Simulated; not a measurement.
# TiHg: lattice vibrations and screening, part 2 of 3

The task, for TiHg: relax the cell, relax to small forces and stress, get the zone-centre modes and read the electric field gradients at the nuclei.

DFT PBEsol, scalar-relativistic, plane waves, PAW. The steps go on from the part before.

## (4) Relaxing to 0.001 eV/Å, with the smearing for a metal

Response functions are second derivatives at a minimum, so forces and stress are first brought close to zero on the mesh and occupations that the response runs use.

Contents of input.yaml:

```yaml
crystal:
  lattice:
    - [2.9618992302, 0.0, 0.0]
    - [0.0, 2.9618992302, 0.0]
    - [0.0, 0.0, 4.0641046909]
  atoms:
    - { symbol: Ti, position: [0.5, 0.5, 0.5] }
    - { symbol: Hg, position: [0.0, 0.0, 0.0] }
basis:
  ecutwfc: 420
kpoints:
  mp_grid: { grid: [14, 14, 10] }
hamiltonian:
  xc: pbesol
scf:
  occupations: { method: fermi_dirac, width: 0.15 }
output:
  forces: true
  stress: true
  eigenvalues: true
  write_density: true
  write_potential: true
  elf: true
  volumetric_format: npy
relax:
  adjacent_minimum: "off"
  f_tol: 0.001
  max_steps: 60
  cell: { stress_tol: 0.01 }
```

Launch:

```bash
> dft run input.yaml --threads 1 --pin off --max-ram 2560MiB --backend cpu --events-out ev --progress --plain --runs-dir out
```

What it wrote:

```text
Warning: RAYON_NUM_THREADS=1 ignored (pool sized by the plan → 1); use --threads N
Engine: dft, aarch64-unknown-linux-gnu
Pseudopotentials: kind: paw
Pseudopotential: Ti, paw, valence charge 12, recommended cutoff 420 eV (normal), Ti.paw
Pseudopotential: Hg, paw, valence charge 20, recommended cutoff 420 eV (normal), Hg.paw
Functional definition: PBEsol
  exchange = pbesol_x
  correlation = pbesol_c
Crystal: 2 atoms, lattice volume = 35.654 Å³
Basis set: ecut = 420 eV, 673 PW (Γ), exchange–correlation on 40×40×60 points (8 copies of the dense FFT grid, shifted against one another)
Bands: 20, of which v1, the nominal top of the filled ones, is band 16 counted from 1 (15 counted from 0)
Symmetry: 16 space group operations
Space group: P4/mmm (ITA 123), of the structure as read, at distance tolerance 3.3e-5 Å
k-points: 216 of 1960
Non-local potential: Ti, projectors of the file, l = 0: 3, l = 1: 2, l = 2: 3, l = 3: 1
Non-local potential: Hg, projectors of the file, l = 0: 3, l = 1: 2, l = 2: 2, l = 3: 1
PAW form: soft (Blöchl's): semilocal exchange-correlation on the pseudo side does not see the compensation charge
PAW frozen core: Ti, regenerated for the run's functional, and the local potential with it (the file was generated under x = pbe(κ = 0.804, μ = 0.2195149727645171), c = pbe(β = 0.06672455060314922))
PAW frozen core: Hg, regenerated for the run's functional, and the local potential with it (the file was generated under x = pbe(κ = 0.804, μ = 0.2195149727645171), c = pbe(β = 0.06672455060314922))
PAW one-centre angular grid: Ti, 590 points (default); XC on 64 Gauss nodes
PAW one-centre angular grid: Hg, 590 points (default); XC on 64 Gauss nodes
Initial density: superposition of atomic densities (neutral atoms: chi_scale 0, normalization atom), corrected by the library's trained network
Initial wavefunctions: pseudopotential atomic-orbital guess
Functional: x = pbesol(κ = 0.804, μ = 0.12345679012345678), c = pbesol(β = 0.046)
SCF iter   1: F=—  HF=-16142.284298 eV  |F-HF|=—  |Δ(HF+E_count)|=         —  Δρ=8.04e-3  dr2=2.66e-2  ethr=1.77e-3  ⟨swp⟩=4.4  Hψ=15855  notcnv=0
preconditioner: auto → Kerker (q_TF=auto, 2.680 Å⁻¹)  [metal: Δε(μ)=0.020 eV  Ē_g=7.624 eV  σ=0.150 eV  W_gap=0.03  n_scr=14 (ndim 8)  ℏωp=24.9 eV  f_vac=0.000  D(μ)=2.36/eV (n_scr^D=28)]
SCF iter   2: F=—  HF=-16142.279454 eV  |F-HF|=—  |Δ(HF+E_count)|=   4.84e-3  Δρ=2.11e-3  dr2=1.37e-3  ethr=8.31e-5  ⟨swp⟩=2.0  Hψ=7024  notcnv=0
SCF iter   3: F=—  HF=-16142.279203 eV  |F-HF|=—  |Δ(HF+E_count)|=   2.51e-4  Δρ=8.90e-4  dr2=2.97e-4  ethr=4.30e-6  ⟨swp⟩=2.3  Hψ=6140  notcnv=0
SCF iter   4: F=—  HF=-16142.279149 eV  |F-HF|=—  |Δ(HF+E_count)|=   5.45e-5  Δρ=1.92e-4  dr2=2.18e-5  ethr=9.29e-7  ⟨swp⟩=2.0  Hψ=6090  notcnv=0
SCF iter   5: F=—  HF=-16142.279140 eV  |F-HF|=—  |Δ(HF+E_count)|=   8.52e-6  Δρ=5.60e-5  dr2=2.13e-6  ethr=6.82e-8  ⟨swp⟩=2.0  Hψ=5159  notcnv=0
SCF iter   6: F=—  HF=-16142.279139 eV  |F-HF|=—  |Δ(HF+E_count)|=   6.09e-7  Δρ=2.32e-5  dr2=2.40e-7  ethr=6.66e-9  ⟨swp⟩=2.1  Hψ=5703  notcnv=0
SCF iter   7: F=-16142.279139 eV  HF=-16142.279139 eV  |F-HF|=3.75e-9  |Δ(HF+E_count)|=   4.19e-8  Δρ=4.97e-6  dr2=8.03e-9  ethr=3.13e-10  ⟨swp⟩=8.1  Hψ=26493  notcnv=0
SCF 1 converged in 7 iterations: F = -16142.279139 eV  dr2 = 8.03e-9
relax step   1: F+E_penalty+E_count = -16142.27913941 eV  Δ(F+E_penalty+E_count) = +0.000e0 eV  max|allowed force component| = 1.006e-28 eV/Å  Δτ_max = 0.0000 Å  P = +0.439 GPa  Ω = 35.654 Å³  (7 SCF iters, dr2 threshold 1.00e-7 eV, accepted)
Crystal: 2 atoms, lattice volume = 35.987 Å³
Basis set: ecut = 420 eV, 681 PW (Γ), exchange–correlation on 40×40×60 points (8 copies of the dense FFT grid, shifted against one another)
Initial density: handed on by an earlier stage of this run
Initial wavefunctions: those handed on with the density
iter 1 solved again at ethr=8.77e-6 eV; its pass at ethr=3.10e-3 eV (dr2=2.81e-3 eV) is discarded
SCF iter   1: F=—  HF=-16142.279896 eV  |F-HF|=—  |Δ(HF+E_count)|=         —  Δρ=1.76e-3  dr2=2.79e-3  ethr=8.77e-6  ⟨swp⟩=1.1  Hψ=21411  notcnv=0
preconditioner: auto → Kerker (q_TF=auto, 2.675 Å⁻¹)  [metal: Δε(μ)=0.004 eV  Ē_g=7.522 eV  σ=0.150 eV  W_gap=0.01  n_scr=14 (ndim 8)  ℏωp=24.8 eV  f_vac=0.000  D(μ)=2.41/eV (n_scr^D=28)]
SCF iter   2: F=—  HF=-16142.279424 eV  |F-HF|=—  |Δ(HF+E_count)|=   4.72e-4  Δρ=7.53e-4  dr2=5.31e-4  ethr=8.73e-6  ⟨swp⟩=1.8  Hψ=4629  notcnv=0
SCF iter   3: F=—  HF=-16142.279288 eV  |F-HF|=—  |Δ(HF+E_count)|=   1.35e-4  Δρ=3.47e-4  dr2=1.28e-4  ethr=1.66e-6  ⟨swp⟩=2.1  Hψ=5155  notcnv=0
SCF iter   4: F=—  HF=-16142.279256 eV  |F-HF|=—  |Δ(HF+E_count)|=   3.19e-5  Δρ=1.31e-4  dr2=8.14e-6  ethr=3.99e-7  ⟨swp⟩=2.0  Hψ=5279  notcnv=0
SCF iter   5: F=—  HF=-16142.279254 eV  |F-HF|=—  |Δ(HF+E_count)|=   2.66e-6  Δρ=3.70e-5  dr2=5.78e-7  ethr=2.54e-8  ⟨swp⟩=2.8  Hψ=7253  notcnv=0
SCF iter   6: F=-16142.279254 eV  HF=-16142.279254 eV  |F-HF|=2.46e-8  |Δ(HF+E_count)|=   9.33e-8  Δρ=1.12e-5  dr2=4.28e-8  ethr=6.25e-10  ⟨swp⟩=8.4  Hψ=26865  notcnv=0
SCF 2 converged in 6 iterations: F = -16142.279254 eV  dr2 = 4.28e-8
relax step   2: F+E_penalty+E_count = -16142.27925351 eV  Δ(F+E_penalty+E_count) = -1.141e-4 eV  max|allowed force component| = 2.209e-29 eV/Å  Δτ_max = 0.0000 Å  P = -0.670 GPa  Ω = 35.987 Å³  energy of the carried Pulay correction = -6.955e-5 eV  (6 SCF iters, dr2 threshold 2.00e-7 eV, accepted)
Crystal: 2 atoms, lattice volume = 35.820 Å³
iter 1 solved again at ethr=1.69e-6 eV; its pass at ethr=3.10e-3 eV (dr2=5.42e-4 eV) is discarded
SCF iter   1: F=—  HF=-16142.279818 eV  |F-HF|=—  |Δ(HF+E_count)|=         —  Δρ=8.10e-4  dr2=5.79e-4  ethr=1.69e-6  ⟨swp⟩=1.1  Hψ=17568  notcnv=0
preconditioner: auto → Kerker (q_TF=auto, 2.678 Å⁻¹)  [metal: Δε(μ)=0.006 eV  Ē_g=7.490 eV  σ=0.150 eV  W_gap=0.01  n_scr=14 (ndim 8)  ℏωp=24.8 eV  f_vac=0.000  D(μ)=2.39/eV (n_scr^D=28)]
SCF iter   2: F=—  HF=-16142.279719 eV  |F-HF|=—  |Δ(HF+E_count)|=   9.86e-5  Δρ=3.20e-4  dr2=8.65e-5  ethr=1.69e-6  ⟨swp⟩=2.0  Hψ=4756  notcnv=0
SCF iter   3: F=—  HF=-16142.279697 eV  |F-HF|=—  |Δ(HF+E_count)|=   2.27e-5  Δρ=1.53e-4  dr2=1.87e-5  ethr=2.70e-7  ⟨swp⟩=2.4  Hψ=6035  notcnv=0
SCF iter   4: F=—  HF=-16142.279692 eV  |F-HF|=—  |Δ(HF+E_count)|=   4.88e-6  Δρ=5.07e-5  dr2=1.25e-6  ethr=5.84e-8  ⟨swp⟩=2.0  Hψ=5225  notcnv=0
SCF iter   5: F=-16142.279691 eV  HF=-16142.279691 eV  |F-HF|=4.68e-8  |Δ(HF+E_count)|=   4.10e-7  Δρ=1.33e-5  dr2=9.50e-8  ethr=6.25e-10  ⟨swp⟩=8.5  Hψ=27610  notcnv=0
SCF 3 converged in 5 iterations: F = -16142.279691 eV  dr2 = 9.50e-8
relax step   3: F+E_penalty+E_count = -16142.27969119 eV  Δ(F+E_penalty+E_count) = -4.377e-4 eV  max|allowed force component| = 1.578e-30 eV/Å  Δτ_max = 0.0000 Å  P = -0.110 GPa  Ω = 35.820 Å³  energy of the carried Pulay correction = -3.327e-5 eV  (5 SCF iters, dr2 threshold 2.00e-7 eV, accepted)
Crystal: 2 atoms, lattice volume = 35.790 Å³
iter 1 solved again at ethr=8.05e-8 eV; its pass at ethr=3.10e-3 eV (dr2=2.58e-5 eV) is discarded
SCF iter   1: F=—  HF=-16142.279745 eV  |F-HF|=—  |Δ(HF+E_count)|=         —  Δρ=1.92e-4  dr2=1.93e-5  ethr=8.05e-8  ⟨swp⟩=2.0  Hψ=21114  notcnv=0
preconditioner: auto → Kerker (q_TF=auto, 2.678 Å⁻¹)  [metal: Δε(μ)=0.009 eV  Ē_g=7.509 eV  σ=0.150 eV  W_gap=0.02  n_scr=14 (ndim 8)  ℏωp=24.8 eV  f_vac=0.000  D(μ)=2.39/eV (n_scr^D=28)]
SCF iter   2: F=—  HF=-16142.279746 eV  |F-HF|=—  |Δ(HF+E_count)|=   8.73e-7  Δρ=8.08e-5  dr2=2.29e-6  ethr=6.03e-8  ⟨swp⟩=2.5  Hψ=6117  notcnv=0
SCF iter   3: F=—  HF=-16142.279745 eV  |F-HF|=—  |Δ(HF+E_count)|=   6.27e-7  Δρ=3.63e-5  dr2=4.79e-7  ethr=7.17e-9  ⟨swp⟩=2.7  Hψ=6958  notcnv=0
SCF iter   4: F=-16142.279745 eV  HF=-16142.279745 eV  |F-HF|=1.94e-8  |Δ(HF+E_count)|=   1.10e-7  Δρ=1.05e-5  dr2=3.50e-8  ethr=4.17e-10  ⟨swp⟩=7.8  Hψ=24747  notcnv=0
SCF 4 converged in 4 iterations: F = -16142.279745 eV  dr2 = 3.50e-8
relax step   4: F+E_penalty+E_count = -16142.27974495 eV  Δ(F+E_penalty+E_count) = -5.376e-5 eV  max|allowed force component| = 1.578e-30 eV/Å  Δτ_max = 0.0000 Å  P = -0.001 GPa  Ω = 35.790 Å³  energy of the carried Pulay correction = -2.608e-5 eV  (4 SCF iters, dr2 threshold 1.33e-7 eV, accepted)
Crystal: 2 atoms, lattice volume = 35.791 Å³
iter 1 solved again at ethr=3.64e-8 eV; its pass at ethr=3.10e-3 eV (dr2=1.16e-5 eV) is discarded
SCF iter   1: F=—  HF=-16142.279752 eV  |F-HF|=—  |Δ(HF+E_count)|=         —  Δρ=1.05e-4  dr2=5.08e-6  ethr=3.64e-8  ⟨swp⟩=2.0  Hψ=21120  notcnv=0
preconditioner: auto → Kerker (q_TF=auto, 2.678 Å⁻¹)  [metal: Δε(μ)=0.006 eV  Ē_g=7.510 eV  σ=0.150 eV  W_gap=0.01  n_scr=14 (ndim 8)  ℏωp=24.8 eV  f_vac=0.000  D(μ)=2.40/eV (n_scr^D=28)]
SCF iter   2: F=—  HF=-16142.279755 eV  |F-HF|=—  |Δ(HF+E_count)|=   3.41e-6  Δρ=5.87e-5  dr2=2.06e-6  ethr=1.59e-8  ⟨swp⟩=1.0  Hψ=4327  notcnv=0
SCF iter   3: F=—  HF=-16142.279754 eV  |F-HF|=—  |Δ(HF+E_count)|=   7.06e-7  Δρ=1.33e-5  dr2=1.30e-7  ethr=6.43e-9  ⟨swp⟩=2.1  Hψ=5206  notcnv=0
SCF iter   4: F=—  HF=-16142.279754 eV  |F-HF|=—  |Δ(HF+E_count)|=   5.28e-8  Δρ=6.05e-6  dr2=1.69e-8  ethr=4.08e-10  ⟨swp⟩=2.4  Hψ=6257  notcnv=0
SCF iter   5: F=-16142.279754 eV  HF=-16142.279754 eV  |F-HF|=1.48e-9  |Δ(HF+E_count)|=   3.27e-9  Δρ=3.07e-6  dr2=2.71e-9  ethr=2.39e-11  ⟨swp⟩=6.4  Hψ=22017  notcnv=0
SCF 5 converged in 5 iterations: F = -16142.279754 eV  dr2 = 2.71e-9
relax step   5: F+E_penalty+E_count = -16142.27975434 eV  Δ(F+E_penalty+E_count) = -9.393e-6 eV  max|allowed force component| = 1.676e-30 eV/Å  Δτ_max = 0.0000 Å  P = +0.000 GPa  Ω = 35.791 Å³  energy of the carried Pulay correction = -2.576e-5 eV  (5 SCF iters, dr2 threshold 7.64e-9 eV, accepted)
Initial wavefunctions: pseudopotential atomic-orbital guess (no wavefunctions were taken with the density)
iter 1 solved again at ethr=4.90e-9 eV; its pass at ethr=3.10e-3 eV (dr2=1.57e-6 eV) is discarded
SCF iter   1: F=—  HF=-16142.279768 eV  |F-HF|=—  |Δ(HF+E_count)|=         —  Δρ=1.87e-4  dr2=2.70e-7  ethr=4.90e-9  ⟨swp⟩=3.1  Hψ=28661  notcnv=0
preconditioner: auto → Kerker (q_TF=auto, 2.678 Å⁻¹)  [metal: Δε(μ)=0.004 eV  Ē_g=7.511 eV  σ=0.150 eV  W_gap=0.01  n_scr=14 (ndim 8)  ℏωp=24.8 eV  f_vac=0.000  D(μ)=2.40/eV (n_scr^D=28)]
SCF iter   2: F=—  HF=-16142.279779 eV  |F-HF|=—  |Δ(HF+E_count)|=   1.13e-5  Δρ=9.48e-5  dr2=6.98e-8  ethr=8.42e-10  ⟨swp⟩=1.0  Hψ=4320  notcnv=0
SCF iter   3: F=—  HF=-16142.279780 eV  |F-HF|=—  |Δ(HF+E_count)|=   1.40e-6  Δρ=2.82e-6  dr2=1.99e-9  ethr=2.18e-10  ⟨swp⟩=1.0  Hψ=4320  notcnv=0
SCF iter   4: F=—  HF=-16142.279780 eV  |F-HF|=—  |Δ(HF+E_count)|=  3.09e-11  Δρ=5.60e-7  dr2=7.37e-11  ethr=6.23e-12  ⟨swp⟩=2.0  Hψ=6636  notcnv=0
SCF iter   5: F=—  HF=-16142.279780 eV  |F-HF|=—  |Δ(HF+E_count)|=  3.64e-12  Δρ=1.87e-7  dr2=1.62e-11  ethr=2.30e-13 (applied; sched 1.00e-12)  ⟨swp⟩=1.0  Hψ=4326  notcnv=0
SCF iter   6: F=—  HF=-16142.279780 eV  |F-HF|=—  |Δ(HF+E_count)|=  1.82e-12  Δρ=8.64e-8  dr2=2.84e-12  ethr=5.08e-14 (applied; sched 1.00e-12)  ⟨swp⟩=2.0  Hψ=4855  notcnv=0
SCF iter   7: F=-16142.279780 eV  HF=-16142.279780 eV  |F-HF|=9.09e-12  |Δ(HF+E_count)|=  3.64e-12  Δρ=3.03e-8  dr2=3.22e-13  ethr=1.00e-12  ⟨swp⟩=4.3  Hψ=14131  notcnv=0
SCF 6 converged in 7 iterations: F = -16142.279780 eV  dr2 = 3.22e-13
relax step   6: F+E_penalty+E_count = -16142.27978038 eV  Δ(F+E_penalty+E_count) = -2.603e-5 eV  max|allowed force component| = 1.676e-30 eV/Å  Δτ_max = 0.0000 Å  P = -0.000 GPa  Ω = 35.791 Å³  stress off target by 4.10e-3 GPa  SCF on the basis re-selected at this cell (its energy is not comparable with the rows above)  (7 SCF iters)
basis re-selected at this cell: Δ(F+E_penalty+E_count) = -2.603e-5 eV, ΔP = -0.000 GPa vs the last step (what re-selecting the basis moved, of the pressure what is left beyond the Pulay correction that the steps carried, after the strain that the cell walked since its last selection, with what the two solves' SCF thresholds leave and, on support functions, any second-order correction that the steps lacked; it is no measure of the basis error at this ecutwfc). This SCF's stress stands 4.10e-3 GPa from its target on what of the cell is left free (relax.cell.stress_tol is 1.00e-2 GPa) and its largest allowed force component is 1.68e-30 eV/Å (relax.f_tol is 1.00e-3 eV/Å): within both
SCF converged after 7 iterations
Free energy (F): -16142.279780 eV
Harris-Foulkes:  -16142.279780 eV  (|F-HF|=9.09e-12)
Internal energy: -16142.106623 eV  (E = F + TS)
E sigma→0 (E₀):  -16142.193202 eV
Entropy (-TS):   -0.173158 eV (-86.579 meV/atom)
Fermi energy:    16.914044 eV
--- Per-component energies (eV) ---
  E_band       = -476.541387
  E_kinetic    = 876.886485
  E_local      = -3088.719699  (includes V_loc(G=0)·N_el)
  E_nonlocal   = 82.983331
  E_hartree    = 1324.366481
  E_xc         = -317.580520
  E_vxc        = -385.827341  (∫ρ·V_xc dr)
  E_paw        = -10820.978181  (= ΣΔE_a)
  E_vpaw       = -610.598147  (= ΣTr[D̂ρ^β])
  E_aug_tail   = 0.001021  (compensation charges beyond the density's cutoff)
  E_ewald      = -4199.533575
  E_core_change = 0.468036  (= ΣΔE_core)
  E_smearing   = -0.173158  (= −TS)
  E_closure    = 0.000000  (closes the sum)
  Σ components = -16142.279780   (vs F -16142.279780, Δ=0.00e0)
--- Forces (eV/Å), atoms counted from 1 ---
  atom   1  Ti     0.00000000    -0.00000000     0.00000000
  atom   2  Hg     0.00000000     0.00000000     0.00000000
  max |Σ_I F_I| component: 3.75e-30 eV/Å
--- Stress (GPa, compression-positive) ---
        0.001995       0.000000       0.000000
        0.000000       0.001995       0.000000
        0.000000       0.000000      -0.004096
  P = ⅓ Tr σ = -0.0000 GPa (-0.000 kbar)
--- Band table (eV; the first three rows and the last of 216) ---
  k-point 0: bands = ["-98.6401", "-46.9982", "-46.9748", "-46.9748", "-39.8685", "-16.3619", "-16.0185", "-16.0185", "7.3122", "8.1990", "8.7218", "9.8672", "9.8672", "10.3812", "16.4087", "16.5803", "17.9922", "18.9520", "18.9520", "19.4976"]
  k-point 1: bands = ["-98.6401", "-46.9983", "-46.9748", "-46.9748", "-39.8684", "-16.3639", "-16.0186", "-16.0186", "7.3835", "8.2060", "8.7870", "9.8720", "9.8720", "10.3828", "16.1772", "16.3797", "17.8863", "18.8648", "18.8648", "19.4907"]
  k-point 2: bands = ["-98.6401", "-46.9985", "-46.9748", "-46.9748", "-39.8680", "-16.3690", "-16.0188", "-16.0188", "7.5678", "8.2243", "8.9991", "9.8848", "9.8848", "10.3873", "15.1379", "16.3042", "17.7569", "18.6524", "18.6524", "19.4729"]
  k-point 215: bands = ["-98.6371", "-47.0238", "-47.0238", "-46.9900", "-39.8055", "-16.3119", "-16.2763", "-16.2763", "8.3818", "8.9725", "8.9725", "10.1631", "11.1345", "14.7389", "15.1553", "15.1553", "18.3376", "18.5444", "20.2418", "22.7163"]
--- Relaxed structure (5 steps of the walk, 5 accepted, 1 SCFs on fresh bases) ---
  F+E_penalty+E_count = -16142.27978038 eV   max|allowed force component| = 1.676e-30 eV/Å   (the final SCF, on the basis selected at the relaxed cell)
  cell:  # Å, volume = 35.7910 Å³
    - [2.976272373250911, 3.249702129912694e-35, 0.0]
    - [3.249702129912694e-35, 2.976272373250911, 0.0]
    - [0.0, 0.0, 4.04044090361855]
  atoms:
    - { symbol: Ti, position: [0.5, 0.5, 0.5] }
    - { symbol: Hg, position: [9.296325611929072e-35, 3.047975610468548e-36, 0.0] }
```

It took 77 s on 1 thread of Arm Neoverse N1, shared host; peak memory 0.43 GiB.

Relaxation path:

```
step  E - E(step 1) (eV/cell)  largest force component (eV/Å)  pressure (GPa)  volume (Å³)
   1                   0.0000                          0.0000            0.44        35.65
   2                  -0.0001                          0.0000           -0.67        35.99
   3                  -0.0006                          0.0000           -0.11        35.82
   4                  -0.0006                          0.0000            0.00        35.79
   5                  -0.0006                          0.0000            0.00        35.79
   6                  -0.0006                          0.0000            0.00        35.79
```

Step 1 is the start. Step 6 repeats the geometry before it on a plane-wave basis chosen anew for that cell, so its energy need not be comparable with the rows above.

|  | before | after | change |
| --- | --- | --- | --- |
| a (Å) | 2.962 | 2.976 | +0.5 % |
| b (Å) | 2.962 | 2.976 | +0.5 % |
| c (Å) | 4.064 | 4.040 | -0.6 % |
| volume (Å³/atom) | 17.83 | 17.90 | +0.4 % |
| shortest distance (Å) | 2.918 | 2.917 | 0.0 % |
| space group (0.01 Å) | P4/mmm | P4/mmm | same |

The run keeps the 16 symmetry operations of the start, so it could not have lowered the symmetry.

Density in a lattice plane of the grid's cell (edges 2.98 and 4.04 Å, at 0.000 of the third edge), which holds Hg.

Values in e/Å³, 12 rows by 8 columns:
```
12.11  7.91  2.27  0.47  0.25  0.47  2.27  7.91
 4.55  2.89  0.89  0.32  0.21  0.32  0.89  2.89
 0.84  0.62  0.36  0.22  0.18  0.22  0.36  0.62
 0.26  0.24  0.21  0.18  0.17  0.18  0.21  0.24
 0.16  0.16  0.16  0.17  0.18  0.17  0.16  0.16
 0.14  0.14  0.15  0.17  0.18  0.17  0.15  0.14
 0.16  0.16  0.16  0.17  0.18  0.17  0.16  0.16
 0.26  0.24  0.21  0.18  0.17  0.18  0.21  0.24
 0.84  0.62  0.36  0.22  0.18  0.22  0.36  0.62
 4.55  2.89  0.89  0.32  0.21  0.32  0.89  2.89
12.11  7.91  2.27  0.47  0.25  0.47  2.27  7.91
17.42 11.26  3.34  0.57  0.27  0.57  3.34 11.26
```
Columns run along the first of these edges and rows up along the second, over one cell in 8 and 12 even steps from the bottom left corner. Atoms in the plane (fractional): Hg at (0.00, 0.00).

ELF in the same plane.

Ten even steps from ' ' (0.22) to '@' (0.78):
```
%%##**++==--..          ..--==++**##
****++==--::..          ..::--==++**
++====--::..................::--====
------::......................::----
::::......::::::::::::::::::......::
......::::::::::::::::::::::::::....
::::::::::::::::::::::::::::::::::::
::::::::::::::::......::::::::::::::
----::::::..................::::::--
----::::::..................::::::--
----::::::..................::::::--
::::::::::::::::......::::::::::::::
::::::::::::::::::::::::::::::::::::
......::::::::::::::::::::::::::....
::::......::::::::::::::::::......::
------::......................::----
++====--::..................::--====
****++==--::..          ..::--==++**
%%##**++==--..          ..--==++**##
@@%%##++==--::          ::--==++##%%
```
Columns run along the first of these edges and rows up along the second, over one cell in 18 and 20 even steps from the bottom left corner. Atoms in the plane (fractional): Hg at (0.00, 0.00).

Both are smooth fields of the valence electrons: close to the nuclei they are not physical.

(Part 2 of 3 ends here.)
